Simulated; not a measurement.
# Cs3ScCl6: a trial structure relaxed, part 3 of 3

Aim: relax Cs3ScCl6 from this start, structure reported for this formula (Fm-3m, No. 225), and see where it ends.

DFT r2SCAN, scalar-relativistic, plane waves, PAW. Earlier steps stand in the parts before.

## (4) Relaxing cell and atoms

File input.yaml:

```yaml
crystal:
  lattice:
    - [0.0, 5.7115494788, 5.7115494788]
    - [5.7115494788, 0.0, 5.7115494788]
    - [5.7115494788, 5.7115494788, 0.0]
  atoms:
    - { symbol: Cs, position: [0.25, 0.25, 0.25] }
    - { symbol: Cs, position: [0.75, 0.75, 0.75] }
    - { symbol: Cs, position: [0.5, 0.5, 0.5] }
    - { symbol: Sc, position: [0.0, 0.0, 0.0] }
    - { symbol: Cl, position: [0.2176142425, 0.7823857575, 0.7823857575] }
    - { symbol: Cl, position: [0.7823857575, 0.2176142425, 0.7823857575] }
    - { symbol: Cl, position: [0.7823857575, 0.2176142425, 0.2176142425] }
    - { symbol: Cl, position: [0.2176142425, 0.7823857575, 0.2176142425] }
    - { symbol: Cl, position: [0.7823857575, 0.7823857575, 0.2176142425] }
    - { symbol: Cl, position: [0.2176142425, 0.2176142425, 0.7823857575] }
basis:
  ecutwfc: 500
kpoints:
  mp_grid: { grid: [4, 4, 4] }
hamiltonian:
  xc: r2scan
scf:
  occupations: { method: gaussian, width: 0.02 }
output:
  forces: true
  stress: true
  eigenvalues: true
relax:
  adjacent_minimum: "off"
  f_tol: 0.01
  max_steps: 80
  cell: { stress_tol: 0.05 }
```

Started as:

```sh
$ dft run input.yaml --threads 1 --pin off --max-ram 2560MiB --backend cpu --events-out ev --progress --plain --runs-dir out
```

Output:

```text
Warning: RAYON_NUM_THREADS=1 ignored (pool sized by the plan → 1); use --threads N
Engine: dft, x86_64-unknown-linux-gnu
Pseudopotentials: kind: paw
Pseudopotential: Cs, paw, valence charge 9, recommended cutoff 500 eV (meta_gga), Cs.paw
Pseudopotential: Sc, paw, valence charge 11, recommended cutoff 500 eV (meta_gga), Sc.paw
Pseudopotential: Cl, paw, valence charge 7, recommended cutoff 500 eV (meta_gga), Cl.paw
Functional definition: r2SCAN
  parameter k0 = 0.174
  parameter k1 = 0.065
  parameter a1 = 4.9479
  exchange = r2scan_x(k0 = k0, k1 = k1, a1 = a1)
  correlation = r2scan_c
Crystal: 10 atoms, lattice volume = 372.642 Å³
Basis set: ecut = 500 eV, 9409 PW (Γ), exchange–correlation on 240×240×240 points (64 copies of the dense FFT grid, shifted against one another)
Bands: 50, of which v1, the nominal top of the filled ones, is band 40 counted from 1 (39 counted from 0)
Symmetry: 48 space group operations
Space group: Fm-3m (ITA 225), of the structure as read, at distance tolerance 7.2e-5 Å
k-points: 8 of 64
Non-local potential: Cs, projectors of the file, l = 0: 3, l = 1: 2, l = 2: 2, l = 3: 2
Non-local potential: Sc, projectors of the file, l = 0: 3, l = 1: 2, l = 2: 3, l = 3: 1
Non-local potential: Cl, projectors of the file, l = 0: 2, l = 1: 2, l = 2: 2
PAW form: soft (Blöchl's): semilocal exchange-correlation on the pseudo side does not see the compensation charge
PAW frozen core: Cs, regenerated for the run's functional (the file was generated under x = pbe(κ = 0.804, μ = 0.2195149727645171), c = pbe(β = 0.06672455060314922))
PAW frozen core: Sc, regenerated for the run's functional (the file was generated under x = pbe(κ = 0.804, μ = 0.2195149727645171), c = pbe(β = 0.06672455060314922))
PAW frozen core: Cl, regenerated for the run's functional (the file was generated under x = pbe(κ = 0.804, μ = 0.2195149727645171), c = pbe(β = 0.06672455060314922))
PAW one-centre angular grid: Cs, 302 points (default); XC on 160 Gauss nodes
PAW one-centre angular grid: Sc, 590 points (default); XC on 160 Gauss nodes
PAW one-centre angular grid: Cl, 302 points (default); XC on 160 Gauss nodes
Initial density: superposition of atomic densities (neutral atoms: chi_scale 0, normalization atom), corrected by the library's trained network
Initial wavefunctions: pseudopotential atomic-orbital guess
Functional: x = r2scan, c = r2scan; τ floored in thin density (d = 2e-4 eV/Å³)
SCF iter   1: F=—  HF=-25723.145520 eV  |F-HF|=—  |Δ(HF+E_count)|=         —  Δρ=4.70e-3  dr2=9.07e-2  dr2_τ=2.16e-2  ethr=1.77e-3  ⟨swp⟩=9.2  Hψ=1886  notcnv=0  defer=2
preconditioner: auto → Resta (q_TF=auto, 2.111 Å⁻¹)  ε∞=3.0  [insulator: Δε(μ)=4.880 eV  Ē_g=11.118 eV  σ=0.020 eV  W_gap=1.00  n_scr=58 (ndim 8)  ℏωp=15.6 eV  f_vac=0.100  D(μ)=0.00/eV (n_scr^D=0)  ε∞_Penn≈3.0]
SCF iter   2: F=—  HF=-25723.216416 eV  |F-HF|=—  |Δ(HF+E_count)|=   7.09e-2  Δρ=2.03e-3  dr2=1.04e-2  dr2_τ=1.04e-3  ethr=1.13e-4  ⟨swp⟩=3.4  Hψ=882  notcnv=0  defer=32
SCF iter   3: F=—  HF=-25723.214750 eV  |F-HF|=—  |Δ(HF+E_count)|=   1.67e-3  Δρ=6.68e-4  dr2=1.18e-3  dr2_τ=1.28e-4  ethr=1.30e-5  ⟨swp⟩=2.0  Hψ=632  notcnv=0  defer=32
SCF iter   4: F=—  HF=-25723.214747 eV  |F-HF|=—  |Δ(HF+E_count)|=   3.69e-6  Δρ=1.37e-4  dr2=6.43e-5  dr2_τ=1.07e-5  ethr=1.47e-6  ⟨swp⟩=2.2  Hψ=677  notcnv=0  defer=32
SCF iter   5: F=—  HF=-25723.214393 eV  |F-HF|=—  |Δ(HF+E_count)|=   3.54e-4  Δρ=2.65e-5  dr2=3.81e-6  dr2_τ=3.38e-7  ethr=8.03e-8  ⟨swp⟩=2.6  Hψ=751  notcnv=0  defer=32
SCF iter   6: F=—  HF=-25723.214396 eV  |F-HF|=—  |Δ(HF+E_count)|=   2.80e-6  Δρ=7.75e-6  dr2=2.52e-7  dr2_τ=2.51e-8  ethr=4.77e-9  ⟨swp⟩=2.0  Hψ=654  notcnv=0  defer=32
SCF iter   7: F=-25723.214396 eV  HF=-25723.214396 eV  |F-HF|=9.77e-9  |Δ(HF+E_count)|=   2.08e-7  Δρ=1.45e-6  dr2=1.08e-8  dr2_τ=6.17e-10  ethr=1.25e-10  ⟨swp⟩=13.9  Hψ=1943  notcnv=0
SCF 1 converged in 7 iterations: F = -25723.214396 eV  dr2 = 1.08e-8
relax step   1: F+E_penalty+E_count = -25723.21439598 eV  Δ(F+E_penalty+E_count) = +0.000e0 eV  max|allowed force component| = 1.706e-2 eV/Å  Δτ_max = 0.0000 Å  P = +0.050 GPa  Ω = 372.642 Å³  (7 SCF iters, dr2 threshold 1.00e-7 eV, accepted)
Crystal: 10 atoms, lattice volume = 373.508 Å³
Initial density: handed on by an earlier stage of this run
Initial wavefunctions: those handed on with the density
iter 1 solved again at ethr=8.04e-8 eV; its pass at ethr=3.10e-3 eV (dr2=6.44e-5 eV) is discarded
SCF iter   1: F=—  HF=-25723.214677 eV  |F-HF|=—  |Δ(HF+E_count)|=         —  Δρ=1.11e-4  dr2=4.91e-5  dr2_τ=7.46e-4  ethr=8.04e-8  ⟨swp⟩=2.0  Hψ=1780  notcnv=0
preconditioner: auto → Resta (q_TF=auto, 2.110 Å⁻¹)  ε∞=3.0  [insulator: Δε(μ)=4.619 eV  Ē_g=10.966 eV  σ=0.020 eV  W_gap=1.00  n_scr=58 (ndim 8)  ℏωp=15.6 eV  f_vac=0.104  D(μ)=0.00/eV (n_scr^D=0)  ε∞_Penn≈3.0]
SCF iter   2: F=—  HF=-25723.215045 eV  |F-HF|=—  |Δ(HF+E_count)|=   3.67e-4  Δρ=4.55e-5  dr2=1.33e-5  dr2_τ=4.43e-7  ethr=6.14e-8  ⟨swp⟩=2.0  Hψ=800  notcnv=0
SCF iter   3: F=—  HF=-25723.214675 eV  |F-HF|=—  |Δ(HF+E_count)|=   3.69e-4  Δρ=1.80e-5  dr2=1.50e-6  dr2_τ=1.02e-7  ethr=1.66e-8  ⟨swp⟩=2.1  Hψ=565  notcnv=0
SCF iter   4: F=—  HF=-25723.214676 eV  |F-HF|=—  |Δ(HF+E_count)|=   1.42e-7  Δρ=7.07e-6  dr2=2.03e-7  dr2_τ=1.36e-8  ethr=1.87e-9  ⟨swp⟩=2.0  Hψ=664  notcnv=0
SCF iter   5: F=—  HF=-25723.214676 eV  |F-HF|=—  |Δ(HF+E_count)|=   8.69e-8  Δρ=2.67e-6  dr2=4.59e-8  dr2_τ=4.72e-9  ethr=2.54e-10  ⟨swp⟩=2.0  Hψ=685  notcnv=0
SCF iter   6: F=-25723.214676 eV  HF=-25723.214676 eV  |F-HF|=2.59e-9  |Δ(HF+E_count)|=   3.17e-9  Δρ=6.99e-7  dr2=1.68e-9  dr2_τ=1.72e-10  ethr=2.27e-11  ⟨swp⟩=5.8  Hψ=1553  notcnv=0
SCF 2 converged in 6 iterations: F = -25723.214676 eV  dr2 = 1.68e-9
relax step   2: F+E_penalty+E_count = -25723.21467563 eV  Δ(F+E_penalty+E_count) = -2.796e-4 eV  max|allowed force component| = 6.975e-3 eV/Å  Δτ_max = 0.0032 Å  P = +0.038 GPa  Ω = 373.508 Å³  energy of the carried Pulay correction = -5.415e-5 eV  (6 SCF iters, dr2 threshold 1.82e-8 eV, accepted)
Initial wavefunctions: pseudopotential atomic-orbital guess (no wavefunctions were taken with the density)
iter 1 solved again at ethr=9.93e-8 eV; its pass at ethr=3.10e-3 eV (dr2=7.94e-5 eV) is discarded
SCF iter   1: F=—  HF=-25723.215092 eV  |F-HF|=—  |Δ(HF+E_count)|=         —  Δρ=6.46e-6  dr2=5.23e-9  dr2_τ=9.59e-9  ethr=9.93e-8  ⟨swp⟩=4.4  Hψ=3176  notcnv=0
eigensolver tolerance schedule: the retry pair's looser diagonalisation over-reported the residual by 15196.69 of it (diagonalisation noise at 0.95 of the residual, at the tolerance the schedule requests for it); recorded, not acted on — ethr = c·dr2/N_el stays at c = 1.0e-1
preconditioner: auto → Resta (q_TF=auto, 2.110 Å⁻¹)  ε∞=3.0  [insulator: Δε(μ)=4.620 eV  Ē_g=10.970 eV  σ=0.020 eV  W_gap=1.00  n_scr=58 (ndim 8)  ℏωp=15.6 eV  f_vac=0.104  D(μ)=0.00/eV (n_scr^D=0)  ε∞_Penn≈3.0]
SCF iter   2: F=—  HF=-25723.214722 eV  |F-HF|=—  |Δ(HF+E_count)|=   3.70e-4  Δρ=3.26e-6  dr2=1.72e-9  dr2_τ=2.07e-8  ethr=6.53e-12  ⟨swp⟩=3.8  Hψ=995  notcnv=0
SCF iter   3: F=—  HF=-25723.214721 eV  |F-HF|=—  |Δ(HF+E_count)|=   2.20e-7  Δρ=3.58e-7  dr2=2.38e-10  dr2_τ=1.71e-10  ethr=2.15e-12  ⟨swp⟩=2.0  Hψ=720  notcnv=0
SCF iter   4: F=-25723.214721 eV  HF=-25723.214721 eV  |F-HF|=1.82e-10  |Δ(HF+E_count)|=  7.28e-10  Δρ=1.38e-7  dr2=3.39e-11  dr2_τ=2.26e-11  ethr=1.00e-12  ⟨swp⟩=8.6  Hψ=1667  notcnv=0
SCF 3 converged in 4 iterations: F = -25723.214721 eV  dr2 = 3.39e-11
relax step   3: F+E_penalty+E_count = -25723.21472133 eV  Δ(F+E_penalty+E_count) = -4.570e-5 eV  max|allowed force component| = 6.971e-3 eV/Å  Δτ_max = 0.0000 Å  P = +0.038 GPa  Ω = 373.508 Å³  stress off target by 3.80e-2 GPa  SCF on the basis re-selected at this cell (its energy is not comparable with the rows above)  (4 SCF iters)
basis re-selected at this cell: Δ(F+E_penalty+E_count) = -4.570e-5 eV, ΔP = +0.000 GPa vs the last step (what re-selecting the basis moved, of the pressure what is left beyond the Pulay correction that the steps carried, after the strain that the cell walked since its last selection, with what the two solves' SCF thresholds leave and, on support functions, any second-order correction that the steps lacked; it is no measure of the basis error at this ecutwfc). This SCF's stress stands 3.80e-2 GPa from its target on what of the cell is left free (relax.cell.stress_tol is 5.00e-2 GPa) and its largest allowed force component is 6.97e-3 eV/Å (relax.f_tol is 1.00e-2 eV/Å): within both
SCF converged after 4 iterations
Free energy (F): -25723.214721 eV
Harris-Foulkes:  -25723.214721 eV  (|F-HF|=1.82e-10)
Internal energy: -25723.214721 eV  (E = F + TS)
E sigma→0 (E₀):  -25723.214721 eV
Fermi energy:    3.275584 eV
--- Per-component energies (eV) ---
  E_band       = -612.009841
  E_kinetic    = 1655.490323
  E_local      = -4141.232637  (includes V_loc(G=0)·N_el)
  E_nonlocal   = 334.643255
  E_hartree    = 1493.133180
  E_xc         = -1217.309749
  E_vxc        = -1370.868448  (∫ρ·V_xc dr)
  E_paw        = -20241.311495  (= ΣΔE_a)
  E_vpaw       = -149.722802  (= ΣTr[D̂ρ^β])
  E_aug_tail   = 0.000222  (compensation charges beyond the density's cutoff)
  E_vtau       = 73.413931  (kinetic-family band-sum trace: ∫τ·v_τ [+ j·A + Jᵃ·Aᵃ] dr)
  E_ewald      = -3605.720525
  E_core_change = -0.907295  (= ΣΔE_core)
  E_smearing   = -0.000000  (= −TS)
  E_closure    = 0.000000  (closes the sum)
  Σ components = -25723.214721   (vs F -25723.214721, Δ=0.00e0)
--- Forces (eV/Å), atoms counted from 1 ---
  atom   1  Cs    -0.00000000    -0.00000000    -0.00000000
  atom   2  Cs     0.00000000    -0.00000000    -0.00000000
  atom   3  Cs     0.00000000    -0.00000000    -0.00000000
  atom   4  Sc    -0.00000000     0.00000000     0.00000000
  atom   5  Cl    -0.00697084    -0.00000000    -0.00000000
  atom   6  Cl    -0.00000000    -0.00697084    -0.00000000
  atom   7  Cl     0.00697084     0.00000000     0.00000000
  atom   8  Cl     0.00000000     0.00697084     0.00000000
  atom   9  Cl    -0.00000000     0.00000000    -0.00697084
  atom  10  Cl     0.00000000     0.00000000     0.00697084
  max |Σ_I F_I| component: 1.30e-17 eV/Å
--- Stress (GPa, compression-positive) ---
        0.038044      -0.000000      -0.000000
       -0.000000       0.038044      -0.000000
       -0.000000      -0.000000       0.038044
  P = ⅓ Tr σ = 0.0380 GPa (0.380 kbar)
--- Band table (eV; the first three rows and the last of 8) ---
  k-point 0: bands = ["-48.9110", "-26.5231", "-26.5231", "-26.5231", "-19.1050", "-19.1008", "-18.2284", "-12.4855", "-12.1387", "-12.1387", "-12.1387", "-12.1000", "-12.1000", "-5.5747", "-5.5747", "-5.5747", "-5.5405", "-5.5405", "-5.5405", "-4.8588", "-4.8588", "-4.8588", "-1.5022", "-0.6897", "-0.6897", "-0.5766", "-0.5766", "-0.5766", "-0.3544", "-0.3544", "-0.3544", "0.4349", "0.4349", "0.4349", "0.6984", "0.6984", "0.6984", "0.9654", "0.9654", "0.9654", "5.6207", "5.6207", "5.6207", "6.5862", "7.0751", "7.0751", "7.7512", "7.7512", "8.4213", "8.4213"]
  k-point 1: bands = ["-48.9110", "-26.5231", "-26.5231", "-26.5231", "-19.1042", "-19.1013", "-18.2284", "-12.4994", "-12.1340", "-12.1340", "-12.1264", "-12.1054", "-12.1054", "-5.5650", "-5.5650", "-5.5532", "-5.5392", "-5.5392", "-5.5227", "-4.8926", "-4.8600", "-4.8600", "-1.3231", "-0.6499", "-0.6499", "-0.6016", "-0.5452", "-0.5452", "-0.4817", "-0.3472", "-0.3472", "0.3639", "0.3639", "0.4688", "0.5051", "0.6241", "0.6241", "0.9116", "0.9116", "0.9241", "5.6726", "5.6932", "5.6932", "7.0274", "7.2083", "7.2083", "8.0306", "8.0306", "8.3196", "8.4831"]
  k-point 2: bands = ["-48.9110", "-26.5231", "-26.5231", "-26.5231", "-19.1027", "-19.1026", "-18.2284", "-12.5125", "-12.1260", "-12.1260", "-12.1150", "-12.1141", "-12.1141", "-5.5525", "-5.5525", "-5.5404", "-5.5404", "-5.5201", "-5.5176", "-4.9231", "-4.8613", "-4.8613", "-1.0493", "-0.7224", "-0.6081", "-0.6081", "-0.5881", "-0.5069", "-0.5069", "-0.3373", "-0.3373", "0.2792", "0.2792", "0.2976", "0.5100", "0.5583", "0.5583", "0.8544", "0.8544", "0.8755", "5.7251", "5.7634", "5.7634", "7.3476", "7.3476", "7.8735", "7.9265", "8.5134", "8.5304", "8.5304"]
  k-point 7: bands = ["-48.9110", "-26.5231", "-26.5231", "-26.5231", "-19.1026", "-19.1026", "-18.2285", "-12.4993", "-12.1418", "-12.1418", "-12.1161", "-12.1160", "-12.0990", "-5.5431", "-5.5412", "-5.5363", "-5.5363", "-5.5145", "-5.5118", "-4.8802", "-4.8606", "-4.8606", "-1.3449", "-0.7475", "-0.6349", "-0.6041", "-0.6041", "-0.4511", "-0.4213", "-0.4019", "-0.4019", "0.3562", "0.3562", "0.3990", "0.4951", "0.6095", "0.6095", "0.7029", "0.8617", "0.8617", "5.7267", "5.7267", "5.8448", "6.9820", "7.2507", "8.2657", "8.2657", "8.7174", "8.7264", "8.7723"]
--- Relaxed structure (2 steps of the walk, 2 accepted, 1 SCFs on fresh bases) ---
  F+E_penalty+E_count = -25723.21472133 eV   max|allowed force component| = 6.971e-3 eV/Å   (the final SCF, on the basis selected at the relaxed cell)
  cell:  # Å, volume = 373.5079 Å³
    - [-2.0500910913603348e-35, 5.715970024460109, 5.715970024460109]
    - [5.715970024460109, -3.5030682726157184e-35, 5.715970024460109]
    - [5.715970024460109, 5.715970024460109, -2.3685518434163096e-35]
  atoms:
    - { symbol: Cs, position: [0.25, 0.25, 0.25] }
    - { symbol: Cs, position: [0.7499999999999999, 0.7499999999999999, 0.7499999999999999] }
    - { symbol: Cs, position: [0.5, 0.5, 0.5] }
    - { symbol: Sc, position: [1.898262768290495e-20, -3.796525536580918e-21, -3.7965255365810015e-21] }
    - { symbol: Cl, position: [0.2173358764799629, 0.7826641235200371, 0.7826641235200371] }
    - { symbol: Cl, position: [0.7826641235200371, 0.2173358764799629, 0.7826641235200371] }
    - { symbol: Cl, position: [0.7826641235200371, 0.2173358764799629, 0.2173358764799629] }
    - { symbol: Cl, position: [0.2173358764799629, 0.7826641235200371, 0.2173358764799629] }
    - { symbol: Cl, position: [0.7826641235200371, 0.7826641235200371, 0.2173358764799629] }
    - { symbol: Cl, position: [0.21733587647996286, 0.21733587647996286, 0.7826641235200371] }
```

Wall time 59 s (1 thread of Intel Xeon Platinum 8375C at 2.90GHz (Ice Lake), shared host); peak memory 1.6 GiB.

The steps of the relaxation:

| step | E - E(step 1) (eV/cell) | largest force component (eV/Å) | pressure (GPa) | volume (Å³) |
| --- | --- | --- | --- | --- |
| 1 | 0.0000 | 0.0171 | 0.05 | 372.64 |
| 2 | -0.0003 | 0.0070 | 0.04 | 373.51 |
| 3 | -0.0003 | 0.0070 | 0.04 | 373.51 |

Step 1 is the start. Step 3 repeats the geometry before it on a plane-wave basis chosen anew for that cell, so its energy need not be comparable with the rows above.

Lengths and angles in the start's conventional setting:

|  | before | after | change |
| --- | --- | --- | --- |
| a (Å) | 11.423 | 11.432 | +0.1 % |
| b (Å) | 11.423 | 11.432 | +0.1 % |
| c (Å) | 11.423 | 11.432 | +0.1 % |
| volume (Å³/atom) | 37.26 | 37.35 | +0.2 % |
| shortest distance (Å) | 2.486 | 2.485 | -0.1 % |
| space group (0.01 Å) | Fm-3m | Fm-3m | same |

Forces and stress were held to the start's 48 operations: a distortion of lower symmetry was not tested.

## (5) Variant: occupations.method fermi_dirac, occupations.width 0.3

File input.yaml:

```yaml
crystal:
  lattice:
    - [0.0, 5.7159700245, 5.7159700245]
    - [5.7159700245, 0.0, 5.7159700245]
    - [5.7159700245, 5.7159700245, 0.0]
  atoms:
    - { symbol: Cs, position: [0.25, 0.25, 0.25] }
    - { symbol: Cs, position: [0.75, 0.75, 0.75] }
    - { symbol: Cs, position: [0.5, 0.5, 0.5] }
    - { symbol: Sc, position: [0.0, 0.0, 0.0] }
    - { symbol: Cl, position: [0.2173358765, 0.7826641235, 0.7826641235] }
    - { symbol: Cl, position: [0.7826641235, 0.2173358765, 0.7826641235] }
    - { symbol: Cl, position: [0.7826641235, 0.2173358765, 0.2173358765] }
    - { symbol: Cl, position: [0.2173358765, 0.7826641235, 0.2173358765] }
    - { symbol: Cl, position: [0.7826641235, 0.7826641235, 0.2173358765] }
    - { symbol: Cl, position: [0.2173358765, 0.2173358765, 0.7826641235] }
basis:
  ecutwfc: 500
kpoints:
  mp_grid: { grid: [4, 4, 4] }
hamiltonian:
  xc: r2scan
scf:
  occupations: { method: fermi_dirac, width: 0.3 }
output:
  forces: true
  eigenvalues: true
  stress: true
```

Started as:

```sh
$ dft run input.yaml --threads 1 --pin off --max-ram 2560MiB --backend cpu --events-out ev --progress --plain --runs-dir out
```

Output, shortened:

```text
Warning: RAYON_NUM_THREADS=1 ignored (pool sized by the plan → 1); use --threads N
band count auto-derived: 57 (N_el = 80.0; filled up to band 40; 50 by the electrons, moments and atoms)
[...]
[... 3 set-up lines as earlier in the session ...]
[...]
  atom   5  Cl    -0.00856075    -0.00000000     0.00000000
  atom   6  Cl    -0.00000000    -0.00856075     0.00000000
  atom   7  Cl     0.00856075     0.00000000     0.00000000
  atom   8  Cl    -0.00000000     0.00856075     0.00000000
[...]
--- Stress (GPa, compression-positive) ---
        0.041662      -0.000000       0.000000
       -0.000000       0.041662      -0.000000
       -0.000000       0.000000       0.041662
  P = ⅓ Tr σ = 0.0417 GPa (0.417 kbar)
--- Band table (eV; the first three rows and the last of 8) ---
[...]
```

Wall time 22 s (1 thread of Intel Xeon Platinum 8375C at 2.90GHz (Ice Lake), shared host); peak memory 1.6 GiB.

| run | ending | energy change | pressure (GPa) | gap (eV) | force (eV/Å) | cycles | time |
| --- | --- | --- | --- | --- | --- | --- | --- |
| step 4 | converged | 0 | 0.0 | 4.62 | 0.01 | - | 59 s |
| variant | converged | +0.5 meV/atom (σ→0) | 0.0 | 4.62 | 0.01 | 6 | 22 s |

Changing the smearing moves the energy by +0.5 meV/atom (σ→0 values).

## (6) Results

This closing draws on all 3 parts. Changes of volume or cell count from the first structure of part 1.

| quantity | value |
| --- | --- |
| cell (conventional) | a = 11.432 Å, b = 11.432 Å, c = 11.432 Å, α = 90.00°, β = 90.00°, γ = 90.00° |
| space group | Fm-3m (No. 225) |
| volume | 37.35 Å³/atom |
| gap on the mesh | 4.62 eV |

What this shows: The space group stayed Fm-3m, and from the first guess the volume went from 34.44 to 37.35 Å³/atom.

The gaps are Kohn-Sham values of a semilocal functional, not quasiparticle or optical gaps. Such gaps usually fall short of the measured ones.
